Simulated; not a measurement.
Crystal: Ti2Zn.

```
Zn Ti
1.0
    -1.51051    1.51051    5.29217
     1.51051   -1.51051    5.29217
     1.51051    1.51051   -5.29217
Zn Ti
1 2
Direct
  0.00000 0.00000 0.00000
  0.33626 0.33626 0.00000
  0.66374 0.66374 0.00000
```

The cell comes from a database or a generator and needn't be the stable form of this composition.

| Item | Value |
| --- | --- |
| Program | unnamed code |
| Task | relaxation of cell and atoms |
| Functional | BLYP |
| Potentials or basis | built-in PAW |
| Cutoff | 420 eV (not typed: the program's choice for these potentials) |
| k mesh | 12 × 12 × 12 |
| Occupations | fermi-dirac, width 0.05 eV |
| Spin | no spin polarisation |

At the start: volume 16.10 Å³/atom.

Task: Where does the relaxation end?

Result: It ends after 9 steps and the volume is 16.92 Å³/atom (+5.1 %); space group I4/mmm (No. 139, to 0.05 Å).

The path:
```
step  energy change (eV)  largest force (eV/Å)  volume (Å³)
   1              0.0000                0.1567        48.30
   2             -0.0322                0.1311        51.98
   3             -0.0442                0.0137        50.85
   4             -0.0451                0.0078        50.72
   5             -0.0457                0.0045        50.75
   6             -0.0457                0.0008        50.76
   7             -0.0467                0.0012        50.76
   8             -0.0467                0.0000        50.77
   9             -0.0467                0.0000        50.77
```

Final structure:
```xyz
3
Lattice="-1.5138 1.5138 5.5387 1.5138 -1.5138 5.5387 1.5138 1.5138 -5.5387" Properties=species:S:1:pos:R:3 pbc="T T T"
Zn    0.0000    0.0000    0.0000
Ti    0.0000    0.0000    3.7044
Ti    0.0000    0.0000    7.3730
```

Caveat: the plane-wave basis is chosen anew once the cell has moved, so the energies of steps on either side of that aren't comparable; the PAW data sets come from PBE, with cores solved anew for the run's functional, which leaves a small shift of forces and pressure.

The BLYP cell relaxation behind this (3 atoms in its input) needed 47 s (wall time) on 2 threads of Arm Neoverse V1, with a peak memory of 0.44 GiB. Command: `dft run input.yaml --threads 2 --pin off --max-ram 5632MiB --backend cpu --events-out ev --progress --plain --runs-dir out`. The host was shared, so the time is rough. The program was a development build.
